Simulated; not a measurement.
# Si: how settings move the results

The task, for Si: see how the mixing preconditioner moves the results, then see how the SCF method moves the results.

Computed with an electronic-structure code (DFT PBE, scalar-relativistic, plane waves, PAW, unless a step's input says otherwise).

2 further runs of the same task are left out: 1 for a broken database entry, 1 set aside as unsound or not needed. Runs told in other sessions of the task aren't counted.

**1. The structure to begin with**

It takes space group Ia-3 (No. 206, cubic). Conventional cell: a = 6.622 Å, b = 6.622 Å, c = 6.622 Å, α = 90.00°, β = 90.00°, γ = 90.00°. Around Si (site symmetry 3) lie 4 Si at 2.36 to 2.38 Å.

Structure file:

```xyz
8
Lattice="-3.3109 3.3109 3.3109 3.3109 -3.3109 3.3109 3.3109 3.3109 -3.3109" Properties=species:S:1:pos:R:3 pbc="T T T"
Si    0.6820    0.6820    0.6820
Si   -0.6820    2.6289    0.6820
Si    0.6820   -0.6820    2.6289
Si    2.6289    0.6820   -0.6820
Si    2.6289    2.6289    2.6289
Si    0.6820    3.9929   -0.6820
Si   -0.6820    0.6820    3.9929
Si    3.9929   -0.6820    0.6820
```

The structure comes from the Crystallography Open Database; it is used as listed.

**2. The base run, which the others are set against**

The input, input.yaml:

```yaml
crystal:
  lattice:
    - [-3.3109, 3.3109, 3.3109]
    - [3.3109, -3.3109, 3.3109]
    - [3.3109, 3.3109, -3.3109]
  atoms:
    - { symbol: Si, position: [0.206, 0.206, 0.206] }
    - { symbol: Si, position: [0.5, 0.0, 0.294] }
    - { symbol: Si, position: [0.294, 0.5, 0.0] }
    - { symbol: Si, position: [0.0, 0.294, 0.5] }
    - { symbol: Si, position: [0.794, 0.794, 0.794] }
    - { symbol: Si, position: [0.5, 0.0, 0.706] }
    - { symbol: Si, position: [0.706, 0.5, 0.0] }
    - { symbol: Si, position: [0.0, 0.706, 0.5] }
basis:
  ecutwfc: 420
kpoints:
  mp_grid: { grid: [8, 8, 8] }
hamiltonian:
  xc: pbe
scf:
  occupations: { method: gaussian, width: 0.1 }
output:
  forces: true
  stress: true
  eigenvalues: true
  populations: true
  write_density: true
  write_potential: true
  elf: true
  volumetric_format: npy
```


**3. Mixing preconditioner set to kerker**

input.yaml: that of step 2 with these lines changed.

```diff
@@ -22,2 +22,6 @@
   occupations: { method: gaussian, width: 0.1 }
+  mixing: { preconditioner: kerker }
+  max_iter: 120
+  lower_state_search: "off"
+  initial_density: { chi_scale: 0, normalization: atom }
 output:
@@ -26,6 +30 @@
   eigenvalues: true
-  populations: true
-  write_density: true
-  write_potential: true
-  elf: true
-  volumetric_format: npy
```

Launch:

```console
dft run input.yaml --threads 2 --pin off --max-ram 5120MiB --backend cpu --events-out ev --progress --plain --runs-dir out
```

Log, cut to the lines that bear on the results:

```text
Warning: RAYON_NUM_THREADS=2 ignored (pool sized by the plan → 2); use --threads N
[...]
Pseudopotentials: kind: paw
Pseudopotential: Si, paw, valence charge 4, recommended cutoff 420 eV (normal), Si.paw
Functional definition: PBE
[...]
Crystal: 8 atoms, lattice volume = 145.177 Å³
Basis set: ecut = 420 eV, 2899 PW (Γ), exchange–correlation on 80×80×80 points (8 copies of the dense FFT grid, shifted against one another)
Bands: 24, of which v1, the nominal top of the filled ones, is band 16 counted from 1 (15 counted from 0)
Symmetry: 24 space group operations
Space group: Ia-3 (ITA 206), of the structure as read, at distance tolerance 5.3e-5 Å
k-points: 35 of 512
[...]
SCF iter   1: F=—  HF=-5085.773342 eV  |F-HF|=—  |Δ(HF+E_count)|=         —  Δρ=4.49e-2  dr2=2.66e0  ethr=3.10e-3  ⟨swp⟩=7.1  Hψ=4845  notcnv=0
[...]
SCF iter   7: F=-5085.202967 eV  HF=-5085.202967 eV  |F-HF|=9.44e-10  |Δ(HF+E_count)|=   1.92e-8  Δρ=1.02e-6  dr2=1.04e-9  ethr=9.67e-11  ⟨swp⟩=1.9  Hψ=2586  notcnv=0
[...]
SCF converged after 7 iterations
Free energy (F): -5085.202967 eV
[...]
E sigma→0 (E₀):  -5085.200227 eV
Entropy (-TS):   -0.005479 eV (-0.685 meV/atom)
Fermi energy:    7.637512 eV
[...]
--- Forces (eV/Å), atoms counted from 1 ---
  atom   1  Si    -0.10361582    -0.10361582    -0.10361582
  atom   2  Si     0.10361582     0.10361582    -0.10361582
  atom   3  Si    -0.10361582     0.10361582     0.10361582
  atom   4  Si     0.10361582    -0.10361582     0.10361582
  atom   5  Si     0.10361582     0.10361582     0.10361582
  atom   6  Si    -0.10361582    -0.10361582     0.10361582
  atom   7  Si     0.10361582    -0.10361582    -0.10361582
  atom   8  Si    -0.10361582     0.10361582    -0.10361582
[...]
--- Stress (GPa, compression-positive) ---
        0.964288       0.000000       0.000000
        0.000000       0.964288       0.000000
       -0.000000       0.000000       0.964288
  P = ⅓ Tr σ = 0.9643 GPa (9.643 kbar)
--- Band table (eV; the first three rows and the last of 35) ---
  k-point 0: bands = ["-5.1008", "-0.7571", "-0.3040", "-0.3040", "-0.3040", "1.1494", "1.1494", "1.1494", "2.6354", "2.6354", "3.4914", "3.4914", "3.4914", "6.1294", "6.1294", "6.8428", "9.3835", "9.3835", "9.3835", "11.3779", "11.3779", "11.3779", "12.9771", "12.9771"]
[...]
```

Wall time 11 s (2 threads of AMD EPYC (Zen 3), shared host); peak memory 0.43 GiB.

This run gives -635.6500 eV/atom at zero smearing, pressure 0.96 GPa, largest force 0.179 eV/Å and no gap on the mesh.

**4. Mixing preconditioner: kerker-dos**

input.yaml: that of step 3 with these lines changed.

```diff
@@ -22,3 +22,3 @@
   occupations: { method: gaussian, width: 0.1 }
-  mixing: { preconditioner: kerker }
+  mixing: { preconditioner: kerker_dos }
   max_iter: 120
```

Launch:

```console
dft run input.yaml --threads 2 --pin off --max-ram 5120MiB --backend cpu --events-out ev --progress --plain --runs-dir out
```

Log, cut to the lines that bear on the results:

```text
Warning: RAYON_NUM_THREADS=2 ignored (pool sized by the plan → 2); use --threads N
[...]
[... 3 set-up lines as earlier in the session ...]
[...]
Crystal: 8 atoms, lattice volume = 145.177 Å³
Basis set: ecut = 420 eV, 2899 PW (Γ), exchange–correlation on 80×80×80 points (8 copies of the dense FFT grid, shifted against one another)
Bands: 24, of which v1, the nominal top of the filled ones, is band 16 counted from 1 (15 counted from 0)
[... 2 set-up lines as earlier in the session ...]
k-points: 35 of 512
[...]
SCF iter   1: F=—  HF=-5085.773342 eV  |F-HF|=—  |Δ(HF+E_count)|=         —  Δρ=4.49e-2  dr2=2.66e0  ethr=3.10e-3  ⟨swp⟩=7.1  Hψ=4845  notcnv=0
[...]
SCF iter   6: F=-5085.202967 eV  HF=-5085.202967 eV  |F-HF|=3.06e-8  |Δ(HF+E_count)|=   2.95e-7  Δρ=5.45e-6  dr2=2.98e-8  ethr=3.13e-10  ⟨swp⟩=10.7  Hψ=4326  notcnv=0
[...]
SCF converged after 6 iterations
Free energy (F): -5085.202967 eV
[...]
E sigma→0 (E₀):  -5085.200228 eV
Entropy (-TS):   -0.005479 eV (-0.685 meV/atom)
Fermi energy:    7.637503 eV
[...]
--- Forces (eV/Å), atoms counted from 1 ---
  atom   1  Si    -0.10361933    -0.10361933    -0.10361933
  atom   2  Si     0.10361933     0.10361933    -0.10361933
  atom   3  Si    -0.10361933     0.10361933     0.10361933
  atom   4  Si     0.10361933    -0.10361933     0.10361933
  atom   5  Si     0.10361933     0.10361933     0.10361933
  atom   6  Si    -0.10361933    -0.10361933     0.10361933
  atom   7  Si     0.10361933    -0.10361933    -0.10361933
  atom   8  Si    -0.10361933     0.10361933    -0.10361933
[...]
--- Stress (GPa, compression-positive) ---
        0.964373       0.000000      -0.000000
        0.000000       0.964373       0.000000
        0.000000       0.000000       0.964373
  P = ⅓ Tr σ = 0.9644 GPa (9.644 kbar)
--- Band table (eV; the first three rows and the last of 35) ---
[... band rows left out ...]
[...]
```

It took 9.5 s on 2 threads of AMD EPYC (Zen 3), shared host; peak memory 0.43 GiB.

Read-out: -635.6500 eV/atom at zero smearing, pressure 0.96 GPa, largest force 0.179 eV/Å and no gap on the mesh.

**5. Mixing preconditioner set to ldos**

input.yaml: that of step 4 with these lines changed.

```diff
@@ -22,3 +22,3 @@
   occupations: { method: gaussian, width: 0.1 }
-  mixing: { preconditioner: kerker_dos }
+  mixing: { preconditioner: ldos }
   max_iter: 120
```

Launch:

```console
dft run input.yaml --threads 2 --pin off --max-ram 5120MiB --backend cpu --events-out ev --progress --plain --runs-dir out
```

Log, cut to the lines that bear on the results:

```text
Warning: RAYON_NUM_THREADS=2 ignored (pool sized by the plan → 2); use --threads N
[...]
[... 3 set-up lines as earlier in the session ...]
[...]
Crystal: 8 atoms, lattice volume = 145.177 Å³
Basis set: ecut = 420 eV, 2899 PW (Γ), exchange–correlation on 80×80×80 points (8 copies of the dense FFT grid, shifted against one another)
Bands: 24, of which v1, the nominal top of the filled ones, is band 16 counted from 1 (15 counted from 0)
[... 2 set-up lines as earlier in the session ...]
k-points: 35 of 512
[...]
SCF iter   1: F=—  HF=-5085.773342 eV  |F-HF|=—  |Δ(HF+E_count)|=         —  Δρ=4.49e-2  dr2=2.66e0  ethr=3.10e-3  ⟨swp⟩=7.1  Hψ=4845  notcnv=0
[...]
SCF iter   7: F=-5085.202967 eV  HF=-5085.202967 eV  |F-HF|=1.27e-11  |Δ(HF+E_count)|=  6.18e-10  Δρ=4.43e-7  dr2=2.42e-10  ethr=1.49e-10  ⟨swp⟩=2.3  Hψ=2803  notcnv=0
[...]
SCF converged after 7 iterations
Free energy (F): -5085.202967 eV
[...]
E sigma→0 (E₀):  -5085.200228 eV
Entropy (-TS):   -0.005479 eV (-0.685 meV/atom)
Fermi energy:    7.637510 eV
[...]
--- Forces (eV/Å), atoms counted from 1 ---
  atom   1  Si    -0.10361910    -0.10361910    -0.10361910
  atom   2  Si     0.10361910     0.10361910    -0.10361910
  atom   3  Si    -0.10361910     0.10361910     0.10361910
  atom   4  Si     0.10361910    -0.10361910     0.10361910
  atom   5  Si     0.10361910     0.10361910     0.10361910
  atom   6  Si    -0.10361910    -0.10361910     0.10361910
  atom   7  Si     0.10361910    -0.10361910    -0.10361910
  atom   8  Si    -0.10361910     0.10361910    -0.10361910
[...]
--- Stress (GPa, compression-positive) ---
        0.964295       0.000000      -0.000000
        0.000000       0.964295      -0.000000
        0.000000      -0.000000       0.964295
  P = ⅓ Tr σ = 0.9643 GPa (9.643 kbar)
--- Band table (eV; the first three rows and the last of 35) ---
[... band rows left out ...]
[...]
```

It took 11 s on 2 threads of AMD EPYC (Zen 3), shared host; peak memory 0.44 GiB.

Read-out: -635.6500 eV/atom at zero smearing, pressure 0.96 GPa, largest force 0.179 eV/Å and no gap on the mesh.

**6. Mixing preconditioner: local-kerker**

input.yaml: that of step 5 with these lines changed.

```diff
@@ -22,3 +22,3 @@
   occupations: { method: gaussian, width: 0.1 }
-  mixing: { preconditioner: ldos }
+  mixing: { preconditioner: local_kerker }
   max_iter: 120
```

Launch:

```console
dft run input.yaml --threads 2 --pin off --max-ram 5120MiB --backend cpu --events-out ev --progress --plain --runs-dir out
```

Log, cut to the lines that bear on the results:

```text
Warning: RAYON_NUM_THREADS=2 ignored (pool sized by the plan → 2); use --threads N
[...]
[... 3 set-up lines as earlier in the session ...]
[...]
Crystal: 8 atoms, lattice volume = 145.177 Å³
Basis set: ecut = 420 eV, 2899 PW (Γ), exchange–correlation on 80×80×80 points (8 copies of the dense FFT grid, shifted against one another)
Bands: 24, of which v1, the nominal top of the filled ones, is band 16 counted from 1 (15 counted from 0)
[... 2 set-up lines as earlier in the session ...]
k-points: 35 of 512
[...]
SCF iter   1: F=—  HF=-5085.773342 eV  |F-HF|=—  |Δ(HF+E_count)|=         —  Δρ=4.49e-2  dr2=2.66e0  ethr=3.10e-3  ⟨swp⟩=7.1  Hψ=4845  notcnv=0
[...]
SCF iter   7: F=-5085.202967 eV  HF=-5085.202967 eV  |F-HF|=5.91e-11  |Δ(HF+E_count)|=   3.07e-9  Δρ=5.22e-7  dr2=2.64e-10  ethr=6.81e-11  ⟨swp⟩=1.8  Hψ=2618  notcnv=0
[...]
SCF converged after 7 iterations
Free energy (F): -5085.202967 eV
[...]
E sigma→0 (E₀):  -5085.200227 eV
Entropy (-TS):   -0.005479 eV (-0.685 meV/atom)
Fermi energy:    7.637510 eV
[...]
--- Forces (eV/Å), atoms counted from 1 ---
  atom   1  Si    -0.10361468    -0.10361468    -0.10361468
  atom   2  Si     0.10361468     0.10361468    -0.10361468
  atom   3  Si    -0.10361468     0.10361468     0.10361468
  atom   4  Si     0.10361468    -0.10361468     0.10361468
  atom   5  Si     0.10361468     0.10361468     0.10361468
  atom   6  Si    -0.10361468    -0.10361468     0.10361468
  atom   7  Si     0.10361468    -0.10361468    -0.10361468
  atom   8  Si    -0.10361468     0.10361468    -0.10361468
[...]
--- Stress (GPa, compression-positive) ---
        0.964294       0.000000       0.000000
        0.000000       0.964294      -0.000000
        0.000000      -0.000000       0.964294
  P = ⅓ Tr σ = 0.9643 GPa (9.643 kbar)
--- Band table (eV; the first three rows and the last of 35) ---
[... band rows left out ...]
[...]
```

Run time: 10 s. Hardware: 2 threads of AMD EPYC (Zen 3), shared host; peak memory 0.43 GiB.

This run gives -635.6500 eV/atom at zero smearing, pressure 0.96 GPa, largest force 0.179 eV/Å and no gap on the mesh.

**7. What the mixing preconditioner changes**

All start from plain superposed atomic densities.

```csv
mixing preconditioner,converged,SCF cycles,energy above the lowest (meV/atom),CPU time
kerker,yes,7,0.00,20 s
kerker-dos,yes,6,0.00,18 s
ldos,yes,7,0.00,22 s
local-kerker,yes,7,0.00,19 s
```

Times: CPU seconds on a shared machine, a rough guide.

Residual dr2 (eV) at cycles 1, 3, 5 and 9:

```csv
mixing preconditioner,1,3,5,9
kerker,2.7e+00,6.6e-03,1.1e-05,done
kerker-dos,2.7e+00,1.1e-02,1.1e-06,done
ldos,2.7e+00,3.6e-02,1.3e-06,done
local-kerker,2.7e+00,4.2e-03,3.8e-06,done
```

(Part 1 of 2 ends here.)
